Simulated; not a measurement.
# Ta3Ru: a sublattice displacement scan and further scans, part 2 of 2

The task, for Ta3Ru: map the energy as every Ru atom is pushed off its site and see how energy and stress answer to the strain pattern (0, 0, 1, 0, 0, 0).

DFT r2SCAN, scalar-relativistic, plane waves, PAW.

**9. ε = -0.1000**

File input.yaml:

```yaml
crystal:
  lattice:
    - [0.0, 3.2145212748, 2.8930691473]
    - [3.2145212748, 0.0, 2.8930691473]
    - [3.2145212748, 3.2145212748, 0.0]
  atoms:
    - { symbol: Ta, position: [0.25, 0.25, 0.25] }
    - { symbol: Ta, position: [0.75, 0.75, 0.75] }
    - { symbol: Ta, position: [0.5, 0.5, 0.5] }
    - { symbol: Ru, position: [0.0, 0.0, 0.0] }
basis:
  ecutwfc: 500
kpoints:
  mp_grid: { grid: [14, 14, 14] }
hamiltonian:
  xc: r2scan
scf:
  occupations: { method: gaussian, width: 0.15 }
output:
  forces: true
  stress: true
  eigenvalues: true
```

Run with:

```sh
dft run input.yaml --threads 1 --pin off --max-ram 2560MiB --backend cpu --events-out ev --progress --plain --runs-dir out
```

The log of the run (excerpt; [...] marks lines left out):

```text
Warning: RAYON_NUM_THREADS=1 ignored (pool sized by the plan → 1); use --threads N
[...]
Pseudopotentials: kind: paw
Pseudopotential: Ta, paw, valence charge 13, recommended cutoff 500 eV (meta_gga), Ta.paw
Pseudopotential: Ru, paw, valence charge 16, recommended cutoff 500 eV (meta_gga), Ru.paw
Functional definition: r2SCAN
[...]
Crystal: 4 atoms, lattice volume = 59.789 Å³
Basis set: ecut = 500 eV, 1527 PW (Γ), exchange–correlation on 128×128×144 points (64 copies of the dense FFT grid, shifted against one another)
Bands: 33, of which v1, the nominal top of the filled ones, is band 28 counted from 1 (27 counted from 0)
Symmetry: 16 space group operations
Space group: I4/mmm (ITA 139), of the structure as read, at distance tolerance 3.9e-5 Å
k-points: 244 of 2744
[...]
SCF iter   1: F=—  HF=-35723.477268 eV  |F-HF|=—  |Δ(HF+E_count)|=         —  Δρ=1.01e-2  dr2=3.78e-2  dr2_τ=9.90e-2  ethr=1.77e-3  ⟨swp⟩=4.9  Hψ=28429  notcnv=0
[...]
SCF iter   7: F=-35723.580395 eV  HF=-35723.580395 eV  |F-HF|=5.62e-8  |Δ(HF+E_count)|=   7.82e-8  Δρ=1.18e-5  dr2=9.75e-8  dr2_τ=1.61e-8  ethr=1.82e-10  ⟨swp⟩=7.0  Hψ=36114  notcnv=0
[...]
SCF converged after 7 iterations
Free energy (F): -35723.580395 eV
[...]
E sigma→0 (E₀):  -35723.568230 eV
Entropy (-TS):   -0.024329 eV (-6.082 meV/atom)
Fermi energy:    22.777013 eV
[...]
--- Forces (eV/Å), atoms counted from 1 ---
  atom   1  Ta    -0.00000000     0.00000000     0.00000000
  atom   2  Ta    -0.00000000     0.00000000     0.00000000
  atom   3  Ta     0.00000000    -0.00000000     0.00000000
  atom   4  Ru    -0.00000000     0.00000000     0.00000000
[...]
--- Stress (GPa, compression-positive) ---
       21.924608       0.000000       0.000000
        0.000000      21.924608       0.000000
        0.000000       0.000000      56.400871
  P = ⅓ Tr σ = 33.4167 GPa (334.167 kbar)
--- Band table (eV; the first three rows and the last of 244) ---
[...]
```

It took 90 s on 1 thread of Intel Xeon at 2.50GHz (Skylake/Cascade Lake), shared host; peak memory 0.84 GiB.

**10. ε = 0.0750**

Edit input.yaml of step 9 so:

```diff
@@ -2,4 +2,4 @@
   lattice:
-    - [0.0, 3.2145212748, 2.8930691473]
-    - [3.2145212748, 0.0, 2.8930691473]
+    - [0.0, 3.2145212748, 3.4556103704]
+    - [3.2145212748, 0.0, 3.4556103704]
     - [3.2145212748, 3.2145212748, 0.0]
```

Run with:

```sh
dft run input.yaml --threads 1 --pin off --max-ram 2560MiB --backend cpu --events-out ev --progress --plain --runs-dir out
```

The log of the run (excerpt; [...] marks lines left out):

```text
Warning: RAYON_NUM_THREADS=1 ignored (pool sized by the plan → 1); use --threads N
[...]
[... 4 set-up lines as earlier in the session ...]
[...]
Crystal: 4 atoms, lattice volume = 71.415 Å³
Basis set: ecut = 500 eV, 1809 PW (Γ), exchange–correlation on 144×144×144 points (64 copies of the dense FFT grid, shifted against one another)
Bands: 33, of which v1, the nominal top of the filled ones, is band 28 counted from 1 (27 counted from 0)
[... 1 set-up line as earlier in the session ...]
Space group: I4/mmm (ITA 139), of the structure as read, at distance tolerance 4.1e-5 Å
k-points: 244 of 2744
[...]
SCF iter   1: F=—  HF=-35724.218545 eV  |F-HF|=—  |Δ(HF+E_count)|=         —  Δρ=1.21e-2  dr2=1.05e-1  dr2_τ=7.49e-2  ethr=1.77e-3  ⟨swp⟩=4.5  Hψ=27523  notcnv=0
[...]
SCF iter   8: F=-35724.261596 eV  HF=-35724.261596 eV  |F-HF|=6.39e-9  |Δ(HF+E_count)|=   2.11e-8  Δρ=3.34e-6  dr2=1.07e-8  dr2_τ=7.58e-10  ethr=1.82e-10  ⟨swp⟩=7.0  Hψ=31493  notcnv=0
[...]
SCF converged after 8 iterations
Free energy (F): -35724.261596 eV
[...]
E sigma→0 (E₀):  -35724.249544 eV
Entropy (-TS):   -0.024102 eV (-6.026 meV/atom)
Fermi energy:    18.453755 eV
[...]
--- Forces (eV/Å), atoms counted from 1 ---
  atom   1  Ta     0.00000000     0.00000000     0.00000000
  atom   2  Ta     0.00000000     0.00000000     0.00000000
  atom   3  Ta     0.00000000     0.00000000    -0.00000000
  atom   4  Ru    -0.00000000     0.00000000    -0.00000000
[...]
--- Stress (GPa, compression-positive) ---
      -10.279701       0.000000       0.000000
        0.000000     -10.279701       0.000000
        0.000000      -0.000000     -21.712876
  P = ⅓ Tr σ = -14.0908 GPa (-140.908 kbar)
--- Band table (eV; the first three rows and the last of 244) ---
[...]
```

Wall time 1.8 min (1 thread of Intel Xeon at 2.50GHz (Skylake/Cascade Lake), shared host); peak memory 0.95 GiB.

**11. At ε = -0.0500**

Edit input.yaml of step 10 so:

```diff
@@ -2,4 +2,4 @@
   lattice:
-    - [0.0, 3.2145212748, 3.4556103704]
-    - [3.2145212748, 0.0, 3.4556103704]
+    - [0.0, 3.2145212748, 3.0537952111]
+    - [3.2145212748, 0.0, 3.0537952111]
     - [3.2145212748, 3.2145212748, 0.0]
```

Run with:

```sh
dft run input.yaml --threads 1 --pin off --max-ram 2560MiB --backend cpu --events-out ev --progress --plain --runs-dir out
```

The log of the run (excerpt; [...] marks lines left out):

```text
[...]
SCF converged after 7 iterations
Free energy (F): -35724.396182 eV
[...]
E sigma→0 (E₀):  -35724.384339 eV
Entropy (-TS):   -0.023687 eV (-5.922 meV/atom)
Fermi energy:    21.314058 eV
[...]
--- Forces (eV/Å), atoms counted from 1 ---
  atom   1  Ta    -0.00000000    -0.00000000     0.00000000
  atom   2  Ta    -0.00000000     0.00000000     0.00000000
  atom   3  Ta     0.00000000     0.00000000    -0.00000000
  atom   4  Ru    -0.00000000    -0.00000000     0.00000000
[...]
--- Stress (GPa, compression-positive) ---
        9.334230       0.000000       0.000000
        0.000000       9.334230       0.000000
        0.000000       0.000000      23.702506
  P = ⅓ Tr σ = 14.1237 GPa (141.237 kbar)
--- Band table (eV; the first three rows and the last of 244) ---
[...]
```

Run time: 1.9 min. Hardware: 1 thread of Intel Xeon at 2.50GHz (Skylake/Cascade Lake), shared host; peak memory 0.9 GiB.

**12. Point ε = 0.0250**

Edit input.yaml of step 11 so:

```diff
@@ -2,4 +2,4 @@
   lattice:
-    - [0.0, 3.2145212748, 3.0537952111]
-    - [3.2145212748, 0.0, 3.0537952111]
+    - [0.0, 3.2145212748, 3.2948843067]
+    - [3.2145212748, 0.0, 3.2948843067]
     - [3.2145212748, 3.2145212748, 0.0]
```

Run with:

```sh
dft run input.yaml --threads 1 --pin off --max-ram 2560MiB --backend cpu --events-out ev --progress --plain --runs-dir out
```

The log of the run (excerpt; [...] marks lines left out):

```text
Warning: RAYON_NUM_THREADS=1 ignored (pool sized by the plan → 1); use --threads N
[...]
[... 4 set-up lines as earlier in the session ...]
[...]
Crystal: 4 atoms, lattice volume = 68.093 Å³
Basis set: ecut = 500 eV, 1745 PW (Γ), exchange–correlation on 144×144×144 points (64 copies of the dense FFT grid, shifted against one another)
Bands: 33, of which v1, the nominal top of the filled ones, is band 28 counted from 1 (27 counted from 0)
[... 2 set-up lines as earlier in the session ...]
k-points: 244 of 2744
[...]
the search or the solves at the SCF's close seem to have found levels that the self-consistency loop had missed (the run counts 2). By its estimate they hold under 1e-12 electrons; where the run keeps them, the occupations were computed again with them
[...]
SCF converged after 7 iterations
Free energy (F): -35724.582373 eV
[...]
E sigma→0 (E₀):  -35724.570128 eV
Entropy (-TS):   -0.024490 eV (-6.122 meV/atom)
Fermi energy:    19.481832 eV
[...]
--- Forces (eV/Å), atoms counted from 1 ---
  atom   1  Ta    -0.00000000     0.00000000     0.00000000
  atom   2  Ta    -0.00000000     0.00000000     0.00000000
  atom   3  Ta     0.00000000     0.00000000    -0.00000000
  atom   4  Ru    -0.00000000     0.00000000     0.00000000
[...]
--- Stress (GPa, compression-positive) ---
       -3.833120       0.000000       0.000000
        0.000000      -3.833120       0.000000
        0.000000       0.000000      -8.469188
  P = ⅓ Tr σ = -5.3785 GPa (-53.785 kbar)
--- Band table (eV; the first three rows and the last of 244) ---
[...]
```

It took 2.2 min on 1 thread of Intel Xeon at 2.50GHz (Skylake/Cascade Lake), shared host; peak memory 0.94 GiB.

**13. Results of the scan**

All points in order; energies are free energies above the reference cell:

```
      ε  ΔE (meV/atom)  stress on the pattern (GPa)  pressure (GPa)
-0.1000          261.7                       -56.40            33.4
-0.0500           57.7                       -23.70            14.1
 0.0000            0.0                        -0.12             0.1
 0.0250           11.2                         8.47            -5.4
 0.0750           91.4                        21.71           -14.1
```

**14. Results**

This closing draws on all 2 parts.

| quantity | value |
| --- | --- |
| force constant along x, from the points at -0.100, 0 and 0.150 Å (sublattice displacement scan) | 10.90 eV/Å² |
| slope of the stress at ε = 0, from the points at -0.0500, 0 and 0.0250 (strain scan) | 386 GPa |

What this shows: Sublattice displacement scan: near the site the force constant is 10.90 eV/Å²; for the mass of Ru against a rigid frame that is a vibration of about 171 cm⁻¹. The step of 0.15 Å is wide, so anharmonic terms mix in. The undisturbed cell stays the lowest of the sampled points. Strain scan: from the stress slope, C33 is about 386 GPa with the ions clamped; letting the atoms relax could not make it stiffer. The step is wide, so higher orders mix in. The runs treat Ta without spin-orbit coupling.
